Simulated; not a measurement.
# WS2: a S vacancy, part 2 of 4

What does a S vacancy do to the electrons of WS2 (P-6m2 host)? The defect is relaxed in a supercell and its densities are compared with the perfect crystal's.

DFT PBE, scalar-relativistic, plane waves, PAW. Earlier steps stand in the parts before.

## (4) The neutral defect

Input file input.yaml:

```yaml
crystal:
  lattice:
    - [6.367032, 11.028024, 0.0]
    - [12.734065, 0.0, 0.0]
    - [1.591758, 2.757006, -16.950578]
  atoms:
    - { symbol: W, position: [0.6682305267, 0.4178892213, -0.0008695359] }
    - { symbol: W, position: [0.9143032905, 0.4231026602, -0.0034899031], spin: 0.2 }
    - { symbol: W, position: [0.9162718416, 0.1676587951, 0.0012101857] }
    - { symbol: W, position: [0.1661344825, 0.9165354499, 0.0021539784] }
    - { symbol: W, position: [0.4174379889, 0.9155941147, 0.0012478019] }
    - { symbol: W, position: [0.6681806181, 0.9139562973, -0.0008071643] }
    - { symbol: W, position: [0.9162626729, 0.9155632992, 0.0012374799] }
    - { symbol: W, position: [0.4174994295, 0.6664511886, 0.0012091632] }
    - { symbol: W, position: [0.6740472414, 0.6633660977, -0.0034219093], spin: 0.2 }
    - { symbol: W, position: [0.914282052, 0.6633061079, -0.0033891021], spin: 0.2 }
    - { symbol: W, position: [0.1642814789, 0.4178561385, -0.0008538894] }
    - { symbol: W, position: [0.4162666533, 0.4170576693, 0.000804919] }
    - { symbol: W, position: [0.1653910548, 0.1676381359, 0.0012197658] }
    - { symbol: W, position: [0.4162080724, 0.1663188475, 0.0008167911] }
    - { symbol: W, position: [0.6669993589, 0.1663418807, 0.0008182127] }
    - { symbol: W, position: [0.1654088577, 0.6664414354, 0.0012191906] }
    - { symbol: S, position: [0.0540443443, 0.5830329659, 0.0915843552], spin: 0.2 }
    - { symbol: S, position: [0.0539256131, 0.3399384617, 0.0915493234], spin: 0.2 }
    - { symbol: S, position: [0.309999718, 0.0833898697, 0.0938329005] }
    - { symbol: S, position: [0.5612880042, 0.0811314997, 0.0925264941] }
    - { symbol: S, position: [0.8096247444, 0.0833699711, 0.0938200481] }
    - { symbol: S, position: [0.0591518841, 0.0844921232, 0.0942019405] }
    - { symbol: S, position: [0.5670796011, 0.8267763521, 0.0916112389], spin: 0.2 }
    - { symbol: S, position: [0.8102561002, 0.8267743836, 0.0916130052], spin: 0.2 }
    - { symbol: S, position: [0.0591574044, 0.8325454664, 0.0942120713] }
    - { symbol: S, position: [0.3100605465, 0.5829577729, 0.093798885] }
    - { symbol: S, position: [0.5671416249, 0.5830719322, 0.0915541319], spin: 0.2 }
    - { symbol: S, position: [0.308072548, 0.3343196351, 0.092515029] }
    - { symbol: S, position: [0.5613125453, 0.3343306536, 0.09253731] }
    - { symbol: S, position: [0.8102803561, 0.3399896347, 0.0915365735], spin: 0.2 }
    - { symbol: S, position: [0.3110644665, 0.8325766435, 0.094208331] }
    - { symbol: S, position: [0.6064980471, 0.5851132423, 0.9065533538] }
    - { symbol: S, position: [0.858004379, 0.5833100622, 0.9014432554], spin: 0.2 }
    - { symbol: S, position: [0.8586264049, 0.3329393685, 0.9065342984] }
    - { symbol: S, position: [0.106134081, 0.0829992798, 0.9092773755] }
    - { symbol: S, position: [0.3556882389, 0.0827679135, 0.90887752] }
    - { symbol: S, position: [0.6063459109, 0.0832499913, 0.908074386] }
    - { symbol: S, position: [0.8570013592, 0.0827857986, 0.9088693965] }
    - { symbol: S, position: [0.3558215735, 0.8333466426, 0.9092841524] }
    - { symbol: S, position: [0.60636943, 0.8316765504, 0.9065868447] }
    - { symbol: S, position: [0.8585503064, 0.8315912271, 0.90659378] }
    - { symbol: S, position: [0.105091748, 0.5850806108, 0.9065699104] }
    - { symbol: S, position: [0.3557459646, 0.5840541354, 0.9088566643] }
    - { symbol: S, position: [0.1051586575, 0.3328868055, 0.9065364436] }
    - { symbol: S, position: [0.3563680105, 0.3332187042, 0.9080402692] }
    - { symbol: S, position: [0.6063577671, 0.3332064772, 0.9080193302] }
    - { symbol: S, position: [0.1061281978, 0.8333121013, 0.9092719178] }
magnetization:
  spin_polarized: true
basis:
  ecutwfc: 420
  fft_grid_basis: typed
kpoints:
  mp_grid: { grid: [1, 1, 1] }
hamiltonian:
  xc: pbe
  pseudopotentials: { kind: paw }
scf:
  occupations: { method: gaussian, width: 0.05 }
output:
  forces: true
  stress: false
  eigenvalues: true
  bader: true
  write_density: true
  volumetric_format: npy
  populations: true
```

Command:

```console
$ dft run input.yaml --threads 4 --pin off --max-ram 10240MiB --backend cpu --events-out ev --progress --plain --runs-dir out
```

Log:

```text
Warning: RAYON_NUM_THREADS=4 ignored (pool sized by the plan → 4); use --threads N
Engine: dft, x86_64-unknown-linux-gnu
Pseudopotentials: kind: paw
Pseudopotential: W, paw, valence charge 14, recommended cutoff 420 eV (normal), W.paw
Pseudopotential: S, paw, valence charge 6, recommended cutoff 420 eV (normal), S.paw
Functional definition: PBE
  parameter kappa = 0.804
  parameter beta = 0.06672455060314922
  exchange = pbe_x(kappa = kappa, mu = beta*pi^2/3)
  correlation = pbe_c(beta = beta)
Crystal: 47 atoms, lattice volume = 2380.396 Å³
Basis set: ecut = 420 eV, 46563 PW (Γ), exchange–correlation on 180×180×240 points (8 copies of the dense FFT grid, shifted against one another)
Bands: 253, of which v1, the nominal top of the filled ones, is band 205 counted from 1 (204 counted from 0)
Symmetry: 1 space group operations
Space group: P1 (ITA 1), of the structure as read, at distance tolerance 1.3e-4 Å
Magnetic group: BNS 1.1 (UNI 1), of the structure as read, at distance tolerance 1.3e-4 Å
k-points: 1
Non-local potential: W, projectors of the file, l = 0: 3, l = 1: 2, l = 2: 2, l = 3: 1
Non-local potential: S, projectors of the file, l = 0: 2, l = 1: 2, l = 2: 2
PAW form: soft (Blöchl's): semilocal exchange-correlation on the pseudo side does not see the compensation charge
PAW one-centre angular grid: W, 590 points (default); XC on 64 Gauss nodes
PAW one-centre angular grid: S, 110 points (default); XC on 64 Gauss nodes
Initial density: superposition of atomic densities (neutral atoms: chi_scale 0, normalization atom)
Starting moments: Σ|m| = 2 μB on 10 of 47 sites
Initial wavefunctions: pseudopotential atomic-orbital guess
Functional: x = pbe(κ = 0.804, μ = 0.2195149727645171), c = pbe(β = 0.06672455060314922)
SCF iter   1: F=—  HF=-194160.813924 eV  |F-HF|=—  |Δ(HF+E_count)|=         —  Δρ=1.38e-2 (↑1.38e-2 ↓1.38e-2)  dr2=2.13e1  dr2_m=6.69e-2  M=0.000 μB ∫|m|=0.222 μB  β_m=0.30  ethr=3.10e-3  ⟨swp⟩=8.0  Hψ=2315  notcnv=0
Mixer restart at iter 1: flushing history
preconditioner: auto → Resta (q_TF=auto, 2.035 Å⁻¹)  ε∞=3.2  [insulator: Δε(μ)=1.324 eV  Ē_g=8.549 eV  σ=0.050 eV  W_gap=1.00  n_scr=330 (ndim 8)  ℏωp=12.8 eV  f_vac=0.601  D(μ)=0.00/eV (n_scr^D=0)  ε∞_Penn≈3.2  vacuum switching on, ρ_ref=5.3e-3 e/Å³]
spin=Collinear: Resta preconditioning applied to the charge; magnetization (m = ρ↑ − ρ↓) channel mixes plain (no charge-response kernel on spin).
SCF iter   2: F=—  HF=-194158.345816 eV  |F-HF|=—  |Δ(HF+E_count)|=    2.47e0  Δρ=8.67e-3 (↑8.58e-3 ↓8.67e-3)  dr2=7.73e0  dr2_m=3.42e-2  M=0.000 μB ∫|m|=0.169 μB  β_m=0.48  ethr=3.10e-3  ⟨swp⟩=3.0  Hψ=878  notcnv=0  defer=80
[... 10 lines left out ...]
SCF iter  13: F=—  HF=-194158.889286 eV  |F-HF|=—  |Δ(HF+E_count)|=   1.70e-7  Δρ=8.99e-7 (↑8.76e-7 ↓8.99e-7)  dr2=1.99e-7  dr2_m=4.56e-10  M=0.000 μB ∫|m|=0.000 μB  β_m=0.62  ethr=3.67e-10  ⟨swp⟩=2.0  Hψ=757  notcnv=0  defer=80
SCF iter  14: F=—  HF=-194158.889286 eV  |F-HF|=—  |Δ(HF+E_count)|=   3.34e-8  Δρ=5.86e-7 (↑5.86e-7 ↓5.78e-7)  dr2=1.03e-7  dr2_m=8.80e-11  M=0.000 μB ∫|m|=0.000 μB  β_m=0.52  ethr=4.84e-11  ⟨swp⟩=2.0  Hψ=735  notcnv=0  defer=80
SCF iter  15: F=-194158.889286 eV  HF=-194158.889286 eV  |F-HF|=5.82e-10  |Δ(HF+E_count)|=   5.97e-9  Δρ=1.66e-7 (↑1.66e-7 ↓1.66e-7)  dr2=4.31e-9  dr2_m=3.47e-11  M=0.000 μB ∫|m|=0.000 μB  ethr=2.44e-11  ⟨swp⟩=14.0  Hψ=2415  notcnv=0
SCF 1 converged in 15 iterations: F = -194158.889286 eV  dr2 = 4.31e-9
iteration 15: the least curvature of the free energy that was read at this close is 0.504 (0.633 in the run's own bands): not negative
WARN: the starting moments were not kept: the SCF closed with an absolute magnetisation of 3.4e-5 μB, where they sum to 2 μB in size (10 sites). That is at most 0.1 of that sum. Measured as dr2_m measures the in/out step, that magnetisation stands 1.1e-11 eV from none, at or under the dr2_threshold of 1.0e-7 eV: it is no larger than a step whose dr2_m would equal this threshold. The system may hold no moment; this SCF shows only that its start led to no more than that. To try another start: raise the starting moments (crystal.atoms[].spin, magnetization.per_species, magnetization.initial_magnetization, or on a non-collinear deck that types none of these the spinor_matrix: blocks that start its atoms; where the total moment is fixed, keep their sum and leave initial_magnetization as it is; typed ones take the place of any that the run laid by itself, positive ones on a crystal's lanthanoids without a Hubbard term where scf.initial_density.shell_occupations: [] is typed) or, if the notice of its spin-set hold's release reads "site moments contracting" or "site moments show no strong build", lengthen the hold (scf.mixing.spin_hold: { on: { confirm: 4 } }). Each may lead to a state that holds a moment. A second SCF, from the converged charge density, with the starting moments and any scf.initial_density.shell_occupations laid on it anew, would have followed, and was not run: the deck does not ask for one (magnetization.retry_lost_moments is false, the default). To let it run, set magnetization.retry_lost_moments: true and run the deck again, where that key's refused combinations let it; where memory then withholds it, that run's warning says so.
SCF converged after 15 iterations
Magnetization: 0.0000 μB (205.0000 up, 205.0000 down)
Absolute magnetization: 0.0000 μB (∫|ρ↑−ρ↓|, with the PAW one-centre terms)
Spin contamination: 0.0000 ħ² per cell (⟨S²⟩ above its minimum at these occupations)
Per-site moments (μB) at R_I (Å): [(-4.985765157202286e-7, 0.991208043822342), (-5.627285378104972e-7, 0.9864023445321184), (1.8893460877177216e-7, 0.9947545226103105), (2.4150732302250766e-6, 0.9975540135036131), (3.971504370452294e-7, 0.9948083959284175), (-3.98189596405649e-7, 0.9913393962145441), (2.2796152256474122e-7, 0.9948843638969644), (2.3773865412831903e-7, 0.9947759929532495), (-5.758222014394188e-7, 0.9866086319228168), (-6.032503493536485e-7, 0.986401242810767), (-4.0541611336637523e-7, 0.9912675900814396), (-1.5033446801932473e-6, 0.9952113780215943), (4.4696203574761314e-7, 0.9948053553021887), (-1.3922174714861609e-6, 0.9953760956683189), (-1.5323823197928432e-6, 0.9952775947692587), (2.825576170906587e-7, 0.9947890888343375), (7.239983672873187e-8, 0.9914247801339149), (5.193701068329633e-8, 0.9912675900814396), (1.7624996394610293e-7, 0.9962098013986656), (5.271840930603356e-7, 0.9976228484383989), (2.548917902960897e-7, 0.9961189702255215), (-2.9247873702197405e-7, 0.9969387066547862), (5.60956772838358e-8, 0.9913393962145441), (7.633456351801477e-8, 0.991361806782639), (-2.728105846074967e-7, 0.996864710700703), (2.3149654669938821e-7, 0.9961666414718634), (9.017688110569991e-8, 0.9913874318273806), (5.274202736835418e-7, 0.9975989874938234), (5.599111608214166e-7, 0.9976517732142887), (9.648173383301017e-8, 0.991208043822342), (-2.8888231130203336e-7, 0.9968786829226458), (1.5434984723400125e-7, 0.9916631627523481), (2.0077062350186048e-7, 0.986401242810767), (1.6546066202108717e-7, 0.9915526817356178), (-3.489013459573525e-7, 0.9947545226103105), (1.2082884384928374e-7, 0.9953760956683189), (4.6401307242605377e-7, 0.9985903958458933), (2.009347104707556e-7, 0.9952775947692587), (-3.4358339524884334e-7, 0.9947759929532495), (1.20980312833137e-7, 0.9915421172052543), (1.4800301618973113e-7, 0.9915490519686104), (1.3777093029439316e-7, 0.9917082369657823), (1.8230611520018955e-7, 0.9952113780215943), (1.21363308301832e-7, 0.9916474197454445), (4.664138600813157e-7, 0.9986306155209062), (4.960621922500023e-7, 0.9986101772642435), (-3.3146382613301285e-7, 0.9947890888343375)]
Free energy (F): -194158.889286 eV
Harris-Foulkes:  -194158.889286 eV  (|F-HF|=5.82e-10)
Internal energy: -194158.889286 eV  (E = F + TS)
E sigma→0 (E₀):  -194158.889286 eV
Fermi energy:    0.911612 eV
--- Per-component energies (eV) ---
  E_band       = -7444.180880
  E_kinetic    = 10524.412239
  E_local      = -193767.271941  (includes V_loc(G=0)·N_el)
  E_nonlocal   = 888.539961
  E_hartree    = 91800.776112
  E_xc         = -7284.944223
  E_vxc        = -6536.135181  (∫ρ·V_xc dr)
  E_paw        = -155608.526766  (= ΣΔE_a)
  E_vpaw       = -2155.274383  (= ΣTr[D̂ρ^β])
  E_aug_tail   = -0.000956  (compensation charges beyond the density's cutoff)
  E_ewald      = 59288.126288
  E_smearing   = -0.000000  (= −TS)
  E_closure    = -0.000000  (closes the sum)
  Σ components = -194158.889286   (vs F -194158.889286, Δ=0.00e0)
--- Forces (eV/Å), atoms counted from 1 ---
  atom   1  W      0.00206977    -0.00050460    -0.00014351
  atom   2  W     -0.00908750     0.00639736    -0.00561641
  atom   3  W      0.00131743    -0.00073156    -0.00482307
  atom   4  W      0.00254025     0.00027993    -0.00025103
  atom   5  W      0.00111736    -0.00007033    -0.00042874
  atom   6  W     -0.00332620     0.00242252     0.00345302
  atom   7  W      0.00236758    -0.00121155     0.00380707
  atom   8  W     -0.00096625    -0.00189756     0.00095094
  atom   9  W     -0.00619900    -0.00540838     0.00447965
  atom  10  W      0.00897714     0.00559883     0.00466815
  atom  11  W      0.00351610    -0.00338717     0.00064618
  atom  12  W     -0.00171271    -0.00199382     0.00294190
  atom  13  W      0.00102405    -0.00071590    -0.00332385
  atom  14  W      0.00008391     0.00287409     0.00381020
  atom  15  W     -0.00385043    -0.00098477     0.00344313
  atom  16  W     -0.00140965     0.00361704     0.00473835
  atom  17  S     -0.00699228    -0.00578305     0.00118886
  atom  18  S      0.00000711     0.00057417     0.00147116
  atom  19  S      0.00049698     0.00027198    -0.00033244
  atom  20  S     -0.00216793    -0.00121888    -0.00361663
  atom  21  S      0.00199723     0.00138568    -0.00041069
  atom  22  S     -0.00065385    -0.00018080    -0.00466996
  atom  23  S     -0.00033284     0.00415190     0.00263858
  atom  24  S     -0.00624637    -0.00055094     0.00170203
  atom  25  S      0.00443447     0.00124235    -0.00438243
  atom  26  S     -0.00075551     0.00109381    -0.00153371
  atom  27  S     -0.00130892     0.00398186    -0.00054540
  atom  28  S     -0.00073104    -0.00045156    -0.00215311
  atom  29  S      0.00181865     0.00097866     0.00313228
  atom  30  S     -0.00353424     0.00175187     0.00044451
  atom  31  S     -0.00122637    -0.00136743    -0.00532857
  atom  32  S      0.00080069    -0.00194208     0.00127208
  atom  33  S     -0.00327042    -0.00386512    -0.00217355
  atom  34  S      0.00198334    -0.00435266     0.00222953
  atom  35  S      0.00001981     0.00007106     0.00187233
  atom  36  S      0.00488270     0.00197855    -0.00257820
  atom  37  S     -0.00048616    -0.00277036     0.00215843
  atom  38  S     -0.00094777    -0.00038983    -0.00374783
  atom  39  S     -0.00179232     0.00015768     0.00191281
  atom  40  S      0.00249315     0.00623714     0.00066898
  atom  41  S      0.00360838     0.00034374    -0.00013559
  atom  42  S      0.00200878    -0.00059668    -0.00046775
  atom  43  S      0.00233576    -0.00224162    -0.00394001
  atom  44  S      0.00697443    -0.00283106     0.00020672
  atom  45  S     -0.00100773     0.00158542    -0.00002552
  atom  46  S      0.00166093    -0.00016422    -0.00303059
  atom  47  S     -0.00052997    -0.00138375    -0.00014837
  max |Σ_I F_I| component: 2.99e-5 eV/Å
--- Band table (eV) ---
[... 2 lines left out ...]
--- Löwdin populations: 47 sites ---
  site symbol       q [e]    m [muB]
     0      W     13.5313    -0.0000
     1      W     13.5558    -0.0000
     2      W     13.5308     0.0000
     3      W     13.5272     0.0000
     4      W     13.5309     0.0000
     5      W     13.5313    -0.0000
     6      W     13.5308     0.0000
     7      W     13.5308     0.0000
     8      W     13.5558    -0.0000
     9      W     13.5558    -0.0000
    10      W     13.5312    -0.0000
    11      W     13.5214    -0.0000
    12      W     13.5309     0.0000
    13      W     13.5213    -0.0000
    14      W     13.5214    -0.0000
    15      W     13.5309     0.0000
    16      S      6.1236     0.0000
    17      S      6.1236     0.0000
    18      S      6.1258     0.0000
    19      S      6.1200     0.0000
    20      S      6.1257     0.0000
    21      S      6.1163    -0.0000
    22      S      6.1237     0.0000
    23      S      6.1237     0.0000
    24      S      6.1162    -0.0000
    25      S      6.1257     0.0000
    26      S      6.1235     0.0000
    27      S      6.1199     0.0000
    28      S      6.1200     0.0000
    29      S      6.1236     0.0000
    30      S      6.1163    -0.0000
    31      S      6.1071     0.0000
    32      S      6.0928     0.0000
    33      S      6.1071     0.0000
    34      S      6.1119    -0.0000
    35      S      6.1165     0.0000
    36      S      6.1255     0.0000
    37      S      6.1166     0.0000
    38      S      6.1120    -0.0000
    39      S      6.1069     0.0000
    40      S      6.1070     0.0000
    41      S      6.1071     0.0000
    42      S      6.1167     0.0000
    43      S      6.1072     0.0000
    44      S      6.1255     0.0000
    45      S      6.1255     0.0000
    46      S      6.1120    -0.0000
  spilling = 0.009360 (of n_electrons = 410.000000)
--- Bader charges: 47 sites ---
  site symbol  charge [e]  shift [e]    m [muB]
     0      W      1.3704     0.0047     0.0000
     1      W      1.1787     0.0042     0.0000
     2      W      1.3669     0.0046     0.0000
     3      W      1.3732     0.0047     0.0000
     4      W      1.3669     0.0046     0.0000
     5      W      1.3704     0.0047     0.0000
     6      W      1.3668     0.0046     0.0000
     7      W      1.3670     0.0046     0.0000
     8      W      1.1784     0.0042     0.0000
     9      W      1.1782     0.0042     0.0000
    10      W      1.3704     0.0047     0.0000
    11      W      1.3859     0.0047     0.0000
    12      W      1.3669     0.0046     0.0000
    13      W      1.3860     0.0047     0.0000
    14      W      1.3860     0.0047     0.0000
    15      W      1.3670     0.0046     0.0000
    16      S     -0.7042     0.0023     0.0000
    17      S     -0.7041     0.0023     0.0000
    18      S     -0.6919     0.0023     0.0000
    19      S     -0.6899     0.0023     0.0000
    20      S     -0.6919     0.0023     0.0000
    21      S     -0.6895     0.0024     0.0000
    22      S     -0.7041     0.0023     0.0000
    23      S     -0.7042     0.0023     0.0000
    24      S     -0.6894     0.0024     0.0000
    25      S     -0.6919     0.0023     0.0000
    26      S     -0.7041     0.0023     0.0000
    27      S     -0.6899     0.0023     0.0000
    28      S     -0.6898     0.0023     0.0000
    29      S     -0.7042     0.0023     0.0000
    30      S     -0.6895     0.0024     0.0000
    31      S     -0.6718     0.0023     0.0000
    32      S     -0.7018     0.0027     0.0000
    33      S     -0.6718     0.0023     0.0000
    34      S     -0.6857     0.0025     0.0000
    35      S     -0.6891     0.0024     0.0000
    36      S     -0.6945     0.0023     0.0000
    37      S     -0.6891     0.0024     0.0000
    38      S     -0.6858     0.0025     0.0000
    39      S     -0.6717     0.0023     0.0000
    40      S     -0.6716     0.0023     0.0000
    41      S     -0.6717     0.0023     0.0000
    42      S     -0.6892     0.0024     0.0000
    43      S     -0.6718     0.0023     0.0000
    44      S     -0.6945     0.0022     0.0000
    45      S     -0.6945     0.0022     0.0000
    46      S     -0.6858     0.0025     0.0000
  estimated error of the sums over rays = 5.1e-4 e
```

Wall time 2.5 min (4 threads of Intel Xeon 6975P-C (Granite Rapids), shared host); peak memory 3.7 GiB.

Density of the defect cell less that of the perfect one in a lattice plane of the grid's cell (edges 12.73 and 12.73 Å, at 0.092 of the third edge), which holds S.

Ten even steps from '0' (-1.00 e/Å³) to '9' (0.20 e/Å³):
```
888888888888888888888888
888888888887778888777888
888888888888798888899788
888888888888886988987888
888888888888888988889888
888888888888888887778888
887888888887788875214788
978788888887797986040378
988778888888788887500168
888788888888888888863368
888888888888888888887778
998888888888888888999889
868788878888888888877888
889778888888888888789888
887778888888888888877788
888888888888888888888888
888888888888888888888888
888888888888888888888888
888888888888887888888888
888888888888888888888888
```
Columns run along the first of these edges and rows up along the second, over one cell in 24 and 20 even steps from the bottom left corner. Atoms in the plane (fractional): S at (0.05, 0.58), S at (0.05, 0.34), S at (0.31, 0.08), S at (0.56, 0.08), S at (0.81, 0.08), S at (0.06, 0.08), S at (0.57, 0.83), S at (0.81, 0.83), S at (0.06, 0.83), S at (0.31, 0.58), S at (0.57, 0.58), S at (0.31, 0.33), S at (0.56, 0.33), S at (0.81, 0.34), S at (0.31, 0.83).

(Continued in part 3 of 4.)
